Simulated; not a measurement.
# LaB6 (100): surface energy and levels, part 3 of 4

Aim: for LaB6, relax the bulk, then compute energy, relaxation and work function or band edges of the (100) face.

DFT PBEsol, scalar-relativistic, plane waves, PAW.

### 6 Single point on the unrelaxed (100) slab

The cell repeats along c, and a dipole correction in the vacuum removes the field between the copies.

The input, input.yaml:

```yaml
crystal:
  lattice:
    - [4.1298262545, 0.0, 0.0]
    - [0.0, 4.1298262545, 0.0]
    - [0.0, 0.0, 30.2789943784]
  atoms:
    - { symbol: B, position: [0.8003299808, 0.5, 0.2476964693] }
    - { symbol: B, position: [0.1996700192, 0.5, 0.2476964693] }
    - { symbol: B, position: [0.5, 0.8003299808, 0.2476964693] }
    - { symbol: B, position: [0.5, 0.1996700192, 0.2476964693] }
    - { symbol: B, position: [0.5, 0.5, 0.2886592114] }
    - { symbol: La, position: [0.0, 0.0, 0.3158926947] }
    - { symbol: B, position: [0.5, 0.5, 0.343126178] }
    - { symbol: B, position: [0.8003299808, 0.5, 0.3840889202] }
    - { symbol: B, position: [0.1996700192, 0.5, 0.3840889202] }
    - { symbol: B, position: [0.5, 0.8003299808, 0.3840889202] }
    - { symbol: B, position: [0.5, 0.1996700192, 0.3840889202] }
    - { symbol: B, position: [0.5, 0.5, 0.4250516623] }
    - { symbol: La, position: [0.0, 0.0, 0.4522851456] }
    - { symbol: B, position: [0.5, 0.5, 0.4795186289] }
    - { symbol: B, position: [0.8003299808, 0.5, 0.5204813711] }
    - { symbol: B, position: [0.1996700192, 0.5, 0.5204813711] }
    - { symbol: B, position: [0.5, 0.8003299808, 0.5204813711] }
    - { symbol: B, position: [0.5, 0.1996700192, 0.5204813711] }
    - { symbol: B, position: [0.5, 0.5, 0.5614441132] }
    - { symbol: La, position: [0.0, 0.0, 0.5886775965] }
    - { symbol: B, position: [0.5, 0.5, 0.6159110798] }
    - { symbol: B, position: [0.8003299808, 0.5, 0.656873822] }
    - { symbol: B, position: [0.1996700192, 0.5, 0.656873822] }
    - { symbol: B, position: [0.5, 0.8003299808, 0.656873822] }
    - { symbol: B, position: [0.5, 0.1996700192, 0.656873822] }
    - { symbol: B, position: [0.5, 0.5, 0.6978365642] }
    - { symbol: La, position: [0.0, 0.0, 0.7250700475] }
    - { symbol: B, position: [0.5, 0.5, 0.7523035307] }
basis:
  ecutwfc: 420
kpoints:
  mp_grid: { grid: [9, 9, 1] }
hamiltonian:
  xc: pbesol
scf:
  occupations: { method: gaussian, width: 0.1 }
output:
  forces: true
  stress: true
  eigenvalues: true
  write_density: true
  write_potential: true
  elf: true
  volumetric_format: npy
efield:
  axis: 3
  dipole_correction: true
```

Launch:

```
$ dft run input.yaml --threads 4 --pin off --max-ram 10240MiB --backend cpu --events-out ev --progress --plain --runs-dir out
```

Output:

```text
Warning: RAYON_NUM_THREADS=4 ignored (pool sized by the plan → 4); use --threads N
Engine: dft, aarch64-unknown-linux-gnu
Pseudopotentials: kind: paw
Pseudopotential: B, paw, valence charge 3, recommended cutoff 420 eV (normal), B.paw
Pseudopotential: La, paw, valence charge 11, recommended cutoff 420 eV (normal), La.paw
Functional definition: PBEsol
  exchange = pbesol_x
  correlation = pbesol_c
Crystal: 28 atoms, lattice volume = 516.422 Å³
Basis set: ecut = 420 eV, 10037 PW (Γ), exchange–correlation on 60×60×432 points (8 copies of the dense FFT grid, shifted against one another)
Bands: 86, of which v1, the nominal top of the filled ones, is band 58 counted from 1 (57 counted from 0)
Symmetry: 8 space group operations
Space group: P4mm (ITA 99), of the structure as read, at distance tolerance 8.0e-5 Å
k-points: 15 of 81
Non-local potential: B, projectors of the file, l = 0: 2, l = 1: 2, l = 2: 1
Non-local potential: La, projectors of the file, l = 0: 3, l = 1: 2, l = 2: 2, l = 3: 3
PAW form: soft (Blöchl's): semilocal exchange-correlation on the pseudo side does not see the compensation charge
PAW frozen core: B, regenerated for the run's functional, and the local potential with it (the file was generated under x = pbe(κ = 0.804, μ = 0.2195149727645171), c = pbe(β = 0.06672455060314922))
PAW frozen core: La, regenerated for the run's functional, and the local potential with it (the file was generated under x = pbe(κ = 0.804, μ = 0.2195149727645171), c = pbe(β = 0.06672455060314922))
PAW one-centre angular grid: B, 110 points (default); XC on 64 Gauss nodes
PAW one-centre angular grid: La, 590 points (default); XC on 64 Gauss nodes
Initial density: superposition of atomic densities (neutral atoms: chi_scale 0, normalization atom), corrected by the library's trained network
Initial wavefunctions: pseudopotential atomic-orbital guess
Functional: x = pbesol(κ = 0.804, μ = 0.12345679012345678), c = pbesol(β = 0.046)
SCF iter   1: F=—  HF=-28316.787251 eV  |F-HF|=—  |Δ(HF+E_count)|=         —  Δρ=5.11e-3  dr2=1.15e0  ethr=1.77e-3  p=0.007 e·Å  D=2.42e-3 V/Å  ΔV_dip=-0.07 eV  dr2_dipole=2.06e-1  V_vac-E_F(+/−)=5.67/5.75 eV  ⟨swp⟩=6.1  Hψ=6596  notcnv=0
efield: sawtooth ramp at fractional position 0.9500 (placed from the atoms, in the widest stretch of the axis that holds none; the zero of the levels goes with the place), width 0.1000; the density the first Hamiltonian is built on has a dipole p = 0.007 e·Å; the dipole correction subtracts the counter field D = 2.42e-3 V/Å, which shifts the + side's vacuum level by -0.07 eV against the − side's; the planar-averaged density in the ramp window peaks in size at 4.7e-5 e/Å³
preconditioner: auto → LDOS  [metal: Δε(μ)=0.012 eV  Ē_g=10.126 eV  σ=0.100 eV  W_gap=0.07  n_scr=80 (ndim 8)  ℏωp=17.0 eV  f_vac=0.388  D(μ)=7.47/eV (n_scr^D=34)  β→1.0]
SCF iter   2: F=—  HF=-28316.718294 eV  |F-HF|=—  |Δ(HF+E_count)|=   6.90e-2  Δρ=2.05e-3  dr2=9.48e-2  ethr=9.94e-4  p=0.009 e·Å  D=3.27e-3 V/Å  ΔV_dip=-0.10 eV  dr2_dipole=2.50e-2  V_vac-E_F(+/−)=5.63/5.73 eV  ⟨swp⟩=2.2  Hψ=1714  notcnv=0  defer=310
SCF iter   3: F=—  HF=-28316.716391 eV  |F-HF|=—  |Δ(HF+E_count)|=   1.90e-3  Δρ=1.12e-3  dr2=2.07e-2  ethr=8.17e-5  p=0.010 e·Å  D=3.35e-3 V/Å  ΔV_dip=-0.10 eV  dr2_dipole=1.74e-3  V_vac-E_F(+/−)=5.65/5.75 eV  ⟨swp⟩=2.0  Hψ=1840  notcnv=0  defer=310
SCF iter   4: F=—  HF=-28316.713250 eV  |F-HF|=—  |Δ(HF+E_count)|=   3.14e-3  Δρ=3.91e-4  dr2=2.04e-3  ethr=1.78e-5  p=0.010 e·Å  D=3.58e-3 V/Å  ΔV_dip=-0.11 eV  dr2_dipole=1.05e-4  V_vac-E_F(+/−)=5.63/5.74 eV  ⟨swp⟩=2.6  Hψ=2055  notcnv=0  defer=310
SCF iter   5: F=—  HF=-28316.712876 eV  |F-HF|=—  |Δ(HF+E_count)|=   3.74e-4  Δρ=1.93e-4  dr2=6.93e-4  ethr=1.76e-6  p=0.010 e·Å  D=3.60e-3 V/Å  ΔV_dip=-0.11 eV  dr2_dipole=1.80e-4  V_vac-E_F(+/−)=5.63/5.74 eV  ⟨swp⟩=2.6  Hψ=2102  notcnv=0  defer=310
SCF iter   6: F=—  HF=-28316.712832 eV  |F-HF|=—  |Δ(HF+E_count)|=   4.47e-5  Δρ=1.06e-4  dr2=1.94e-4  ethr=5.97e-7  p=0.010 e·Å  D=3.61e-3 V/Å  ΔV_dip=-0.11 eV  dr2_dipole=3.26e-5  V_vac-E_F(+/−)=5.63/5.74 eV  ⟨swp⟩=2.4  Hψ=1441  notcnv=0  defer=310
SCF iter   7: F=—  HF=-28316.712818 eV  |F-HF|=—  |Δ(HF+E_count)|=   1.34e-5  Δρ=2.76e-5  dr2=8.85e-6  ethr=1.67e-7  p=0.010 e·Å  D=3.63e-3 V/Å  ΔV_dip=-0.11 eV  dr2_dipole=3.27e-7  V_vac-E_F(+/−)=5.63/5.74 eV  ⟨swp⟩=2.1  Hψ=1702  notcnv=0  defer=310
SCF iter   8: F=—  HF=-28316.713286 eV  |F-HF|=—  |Δ(HF+E_count)|=   4.68e-4  Δρ=1.19e-5  dr2=1.36e-6  ethr=7.63e-9  p=0.010 e·Å  D=3.62e-3 V/Å  ΔV_dip=-0.11 eV  dr2_dipole=1.19e-8  V_vac-E_F(+/−)=5.63/5.74 eV  ⟨swp⟩=3.0  Hψ=2053  notcnv=0  defer=310
SCF iter   9: F=—  HF=-28316.713287 eV  |F-HF|=—  |Δ(HF+E_count)|=   6.47e-7  Δρ=4.21e-6  dr2=2.38e-7  ethr=1.17e-9  p=0.010 e·Å  D=3.62e-3 V/Å  ΔV_dip=-0.11 eV  dr2_dipole=1.78e-9  V_vac-E_F(+/−)=5.63/5.74 eV  ⟨swp⟩=2.5  Hψ=1584  notcnv=0  defer=310
SCF iter  10: F=-28316.713287 eV  HF=-28316.713287 eV  |F-HF|=1.88e-8  |Δ(HF+E_count)|=   8.50e-8  Δρ=1.80e-6  dr2=3.11e-8  ethr=8.62e-11  p=0.010 e·Å  D=3.62e-3 V/Å  ΔV_dip=-0.11 eV  dr2_dipole=7.31e-10  V_vac-E_F(+/−)=5.63/5.74 eV  ⟨swp⟩=22.3  Hψ=13031  notcnv=0
SCF 1 converged in 10 iterations: F = -28316.713287 eV  dr2 = 3.11e-8
WARN: The output density's exchange-correlation potential varies sharply where the density is thin. Do not read a vacuum level from v_tot or v_xc, or from such a field of the output density. On a cell that repeats whose density bears no net charge and no dipole along the vacuum's axis use v_es (v_loc + v_h of the components); under efield.dipole_correction with no amplitude use v_es + v_field, which holds any external_charges[].barrier, or the levels of the report's work_function block, which leave it out; under a non-zero efield.amplitude the vacuum is tilted and has no level; on a cell that repeats and bears such a dipole with no correction it is tilted too, and efield.dipole_correction with no amplitude gives each side of its ramp a level where efield: is served; in a cell that repeats whose density bears a net charge (total_charge, or a fill off its count) it is curved and has none; of a slab under crystal.periodic whose density bears no net charge use v_es, which has a level on each side, short of where the two are joined; of another it falls or rises all the way out and has none; of a slab beside external_charges read slab_vacuum_level instead, which it has where they leave it neutral. The grid or the basis barely resolves most such structure, and the values can differ between equally converged runs; as a rule a tighter scf.convergence.dr2_threshold does not remove it. Where the density itself ripples (under the LDA too) a higher basis.ecutwfc lessens it. The files hold the spikes' plane waves up to the density's cutoff. Files: v_tot_of_output_density and the like, and their columns of v_z.tsv (output.write_potential); v_xc_of_output_density and the like, and their columns of v_comp_z.tsv (output.write_potential_components). Measured: with its Gaussian average of σ = 0.25 Å subtracted twice, the exchange-correlation potential is over 0.1 eV at 94 of the grid points where the equally averaged density (valence and model cores) is under 1e-3 e/Å³, and 0.273 eV at the most among them, at an averaged density of 9.3e-8 e/Å³. The input density's (outcome.potential() and, of a run that writes arrays, v_tot and v_xc) is over 0.1 eV, so measured, at 93 points of its own thin density, 0.352 eV at the most. See output.write_potential in the manual, Limitations
SCF converged after 10 iterations
Free energy (F): -28316.713287 eV
Harris-Foulkes:  -28316.713287 eV  (|F-HF|=1.88e-8)
Internal energy: -28316.678675 eV  (E = F + TS)
E sigma→0 (E₀):  -28316.695981 eV
Entropy (-TS):   -0.034611 eV (-1.236 meV/atom)
Fermi energy:    4.022159 eV
Dipole field:    D = 0.003595 V/Å  (p = 0.010261 e·Å, saw-weighted, corrected)
Work function:   Φ+ = 5.6267 eV   Φ− = 5.7356 eV
Levels:          The Fermi level and band energies are counted from a zero that moves with the ramp; work functions are not
--- Per-component energies (eV) ---
  E_band       = -693.278347
  E_kinetic    = 1952.158270
  E_local      = -75966.370305  (includes V_loc(G=0)·N_el)
  E_nonlocal   = 674.219432
  E_hartree    = 37242.987069
  E_xc         = -1324.321102
  E_vxc        = -1507.325500  (∫ρ·V_xc dr)
  E_paw        = -23132.358956  (= ΣΔE_a)
  E_vpaw       = -332.024991  (= ΣTr[D̂ρ^β])
  E_aug_tail   = -0.000064  (compensation charges beyond the density's cutoff)
  E_efield     = 0.000018  (sawtooth field / dipole correction)
  E_vefield    = 0.097754  (∫n·V_field dr)
  E_ewald      = 32235.975862
  E_core_change = 1.031100  (= ΣΔE_core)
  E_smearing   = -0.034611  (= −TS)
  E_closure    = 0.000000  (closes the sum)
  Σ components = -28316.713287   (vs F -28316.713287, Δ=0.00e0)
--- Forces (eV/Å), atoms counted from 1 ---
  atom   1  B      0.48023322     0.00000000     0.45358286
  atom   2  B     -0.48023322     0.00000000     0.45358286
  atom   3  B      0.00000000     0.48023322     0.45358286
  atom   4  B      0.00000000    -0.48023322     0.45358286
  atom   5  B     -0.00000000     0.00000000    -0.72760673
  atom   6  La    -0.00000000     0.00000000    -1.59827337
  atom   7  B     -0.00000000     0.00000000     0.08161737
  atom   8  B     -0.06885363     0.00000000     0.06061548
  atom   9  B      0.06885363     0.00000000     0.06061548
  atom  10  B      0.00000000    -0.06885363     0.06061548
  atom  11  B      0.00000000     0.06885363     0.06061548
  atom  12  B      0.00000000     0.00000000     0.04396261
  atom  13  La    -0.00000000     0.00000000     0.09180500
  atom  14  B      0.00000000     0.00000000    -0.01396560
  atom  15  B     -0.02695079     0.00000000    -0.00446882
  atom  16  B      0.02695079     0.00000000    -0.00446882
  atom  17  B      0.00000000    -0.02695079    -0.00446882
  atom  18  B      0.00000000     0.02695079    -0.00446882
  atom  19  B     -0.00000000     0.00000000    -0.04277974
  atom  20  La    -0.00000000     0.00000000     0.22142405
  atom  21  B     -0.00000000     0.00000000    -0.17928206
  atom  22  B      0.16049272     0.00000000    -0.16652166
  atom  23  B     -0.16049272     0.00000000    -0.16652166
  atom  24  B      0.00000000     0.16049272    -0.16652166
  atom  25  B      0.00000000    -0.16049272    -0.16652166
  atom  26  B      0.00000000     0.00000000     1.29265659
  atom  27  La    -0.00000000     0.00000000    -0.23122331
  atom  28  B     -0.00000000     0.00000000    -0.31117422
  max |Σ_I F_I| component: 7.98e-6 eV/Å
--- Stress (GPa, compression-positive) ---
       -1.551724       0.000000       0.000000
        0.000000      -1.551724       0.000000
        0.000000       0.000000      -0.390559
  P = ⅓ Tr σ = -1.1647 GPa (-11.647 kbar)
--- Band table (eV; the first three rows and the last of 15) ---
  k-point 0: bands = ["-28.9086", "-28.8575", "-28.5931", "-28.4861", "-13.3821", "-13.0491", "-12.6179", "-12.6179", "-12.5990", "-12.5522", "-12.5522", "-12.4533", "-12.1882", "-12.1882", "-12.1849", "-12.1849", "-11.3193", "-10.9135", "-10.6332", "-8.9082", "-6.3053", "-5.5778", "-4.6420", "-3.8157", "-3.5638", "-3.5638", "-3.4764", "-3.4764", "-3.3800", "-3.3800", "-3.0821", "-3.0016", "-2.8220", "-2.7760", "-2.5859", "-2.3983", "-2.2633", "-1.6577", "-1.6577", "-1.6264", "-1.0911", "-0.8996", "0.2130", "0.7781", "0.7781", "1.2740", "1.2740", "1.3856", "1.7946", "1.8455", "1.8455", "2.2523", "2.4393", "2.5511", "2.5746", "3.0573", "3.4808", "4.0560", "4.0560", "4.0587", "4.4072", "4.4072", "4.9416", "5.2266", "5.2266", "5.4197", "5.5705", "5.7021", "5.7290", "5.7290", "5.7822", "5.9291", "5.9397", "5.9397", "6.0533", "6.0794", "6.1054", "6.1054", "6.1916", "6.1916", "6.1956", "6.2268", "6.2268", "6.2443", "6.2508", "6.2756"]
  k-point 1: bands = ["-28.9055", "-28.8544", "-28.5903", "-28.4830", "-13.3468", "-13.0292", "-12.7703", "-12.6417", "-12.6081", "-12.5432", "-12.5430", "-12.4401", "-12.2850", "-12.2533", "-12.1804", "-12.1755", "-11.2051", "-10.8622", "-10.6455", "-8.8681", "-6.1930", "-5.5122", "-4.6561", "-4.4537", "-4.0960", "-4.0174", "-3.5168", "-3.4528", "-3.3886", "-3.3507", "-2.9517", "-2.9062", "-2.7373", "-2.5242", "-2.2021", "-2.0830", "-1.8967", "-1.7810", "-1.6328", "-1.4270", "-0.8956", "-0.3527", "0.1772", "0.3233", "0.6285", "0.8032", "1.1032", "1.4068", "1.4953", "1.6686", "1.9391", "2.1341", "2.2717", "2.3048", "3.0048", "3.1154", "3.5333", "3.6234", "3.8890", "3.9917", "4.3988", "4.7005", "4.7337", "5.2238", "5.4113", "5.4390", "5.5779", "5.6984", "5.8273", "5.8369", "5.8682", "5.9451", "5.9809", "6.0269", "6.0619", "6.1050", "6.1453", "6.1456", "6.1734", "6.1955", "6.2297", "6.2410", "6.2460", "6.2802", "6.3286", "6.3520"]
  k-point 2: bands = ["-28.8976", "-28.8465", "-28.5832", "-28.4751", "-13.2527", "-13.0363", "-12.9947", "-12.8011", "-12.5829", "-12.5195", "-12.5134", "-12.4905", "-12.4499", "-12.3609", "-12.1605", "-12.1513", "-10.9740", "-10.7736", "-10.6847", "-8.7632", "-5.9047", "-5.4982", "-5.1343", "-5.0326", "-4.6617", "-4.2666", "-3.4700", "-3.3702", "-3.3411", "-3.2400", "-3.1660", "-2.9047", "-2.8659", "-2.7083", "-2.1392", "-1.5646", "-1.3627", "-1.0489", "-0.8155", "-0.7738", "-0.6812", "-0.5636", "0.0388", "0.3016", "0.3171", "0.6180", "0.7095", "0.8608", "1.1710", "1.2507", "1.5412", "1.6463", "2.0398", "2.7030", "2.9881", "3.0663", "3.2541", "3.3085", "3.8898", "4.0605", "4.5830", "4.6562", "4.8716", "5.0272", "5.2656", "5.6484", "5.6708", "5.8497", "5.9190", "5.9435", "5.9922", "5.9968", "6.0496", "6.0548", "6.1125", "6.1167", "6.1405", "6.1767", "6.2023", "6.2073", "6.2718", "6.2840", "6.2998", "6.3773", "6.3999", "6.4042"]
  k-point 14: bands = ["-28.8578", "-28.8069", "-28.5473", "-28.4354", "-13.0764", "-13.0545", "-12.9750", "-12.9611", "-12.8636", "-12.6428", "-12.6160", "-12.6023", "-12.5540", "-12.5440", "-12.2728", "-12.2501", "-10.9444", "-10.7991", "-10.7059", "-8.4512", "-5.8367", "-5.8019", "-5.7104", "-5.5337", "-5.5235", "-5.3760", "-5.3095", "-5.0058", "-4.1362", "-3.9234", "-3.9148", "-3.1550", "-1.8557", "-1.7101", "-1.3618", "-0.9081", "-0.6895", "-0.6275", "-0.6166", "-0.4774", "-0.3463", "-0.2688", "-0.0924", "0.2960", "0.9595", "1.1231", "1.1815", "1.3619", "1.4022", "1.5061", "1.5622", "1.8649", "1.9383", "2.8506", "3.7220", "3.7994", "4.0401", "4.1750", "4.2402", "5.1594", "5.1615", "5.5953", "5.6027", "5.7309", "5.8217", "5.8259", "5.8318", "5.8634", "5.9394", "5.9566", "5.9629", "5.9852", "5.9897", "6.0309", "6.0444", "6.0526", "6.0682", "6.1373", "6.1584", "6.1690", "6.1990", "6.3073", "6.3130", "6.3283", "6.3354", "6.3389"]
```

It took 36 s on 4 threads of Arm Neoverse V1, shared host; peak memory 1.5 GiB.

Read from this run: work function 5.63 eV (top face), 5.74 eV (bottom face); dipole along +c 0.010 e·Å per cell.

Plane-averaged electrostatic potential energy of an electron across the slab, counted from the Fermi level:

(z (Å), V (eV)): (1.68, 5.74), (2.24, 5.74), (2.80, 5.74), (3.36, 5.74), (3.93, 5.73), (4.49, 5.73), (5.05, 5.71), (5.61, 5.60), (6.17, 4.93), (6.73, 1.38), (7.29, -12.27), (7.85, -9.79), (8.41, -3.89), (8.69, -6.55), (9.25, -9.42), (9.81, -9.38), (10.37, -7.74), (10.93, -4.16), (11.49, -15.20), (12.06, -8.94), (12.62, -5.17), (13.18, -10.02), (13.74, -9.22), (14.30, -9.66), (14.86, -4.55), (15.42, -11.17), (15.98, -13.86), (16.54, -4.06), (17.10, -8.74), (17.66, -9.39), (18.22, -10.00), (18.78, -6.19), (19.34, -6.06), (19.91, -15.91), (20.47, -5.40), (21.03, -6.30), (21.59, -9.46), (21.87, -8.69), (22.43, -9.57), (22.99, -4.00), (23.55, 2.80), (24.11, 4.92), (24.67, 5.46), (25.23, 5.59), (25.79, 5.62), (26.35, 5.62), (26.91, 5.63), (27.48, 5.63), (28.04, 5.63), (28.60, 5.63)

Density in a lattice plane of the grid's cell (edges 4.13 and 30.28 Å, at 0.500 of the third edge), which holds B.

Ten even steps from ' ' (0.00 e/Å³) to '@' (1.01 e/Å³):
```
            
            
            
            
  ..==--==..
....++==++..
@@++%%++%%++
  ..==@@==..
::--######--
==++######++
  ..==@@==..
****%%**%%**
..::**++**::
  ..==##==..
@@==##==##==
            
            
            
            
            
```
Columns run along the first of these edges and rows up along the second, over one cell in 6 and 20 even steps from the bottom left corner. Atoms in the plane (fractional): B at (0.80, 0.25), B at (0.20, 0.25), B at (0.50, 0.29), B at (0.50, 0.34), B at (0.80, 0.38), B at (0.20, 0.38), B at (0.50, 0.43), B at (0.50, 0.48), B at (0.80, 0.52), B at (0.20, 0.52), B at (0.50, 0.56), B at (0.50, 0.62), B at (0.80, 0.66), B at (0.20, 0.66), B at (0.50, 0.70), B at (0.50, 0.75).

ELF in the same plane.

Ten even steps from '0' (0.00) to '9' (0.94):
```
000000
000000
000100
149994
255055
235053
905250
127772
658185
858485
028982
937473
457075
126462
905350
433233
000000
000000
000000
000000
```
Columns run along the first of these edges and rows up along the second, over one cell in 6 and 20 even steps from the bottom left corner. Atoms in the plane (fractional): B at (0.80, 0.25), B at (0.20, 0.25), B at (0.50, 0.29), B at (0.50, 0.34), B at (0.80, 0.38), B at (0.20, 0.38), B at (0.50, 0.43), B at (0.50, 0.48), B at (0.80, 0.52), B at (0.20, 0.52), B at (0.50, 0.56), B at (0.50, 0.62), B at (0.80, 0.66), B at (0.20, 0.66), B at (0.50, 0.70), B at (0.50, 0.75).

Both are smooth fields of the valence electrons: close to the nuclei they are not physical.

Outside the cores ELF peaks at 0.96 beside B, off the lines to its neighbours, 0.9 Å from B; 0.95 on the B–B line, 0.8 Å from B.

(Continued in part 4 of 4.)
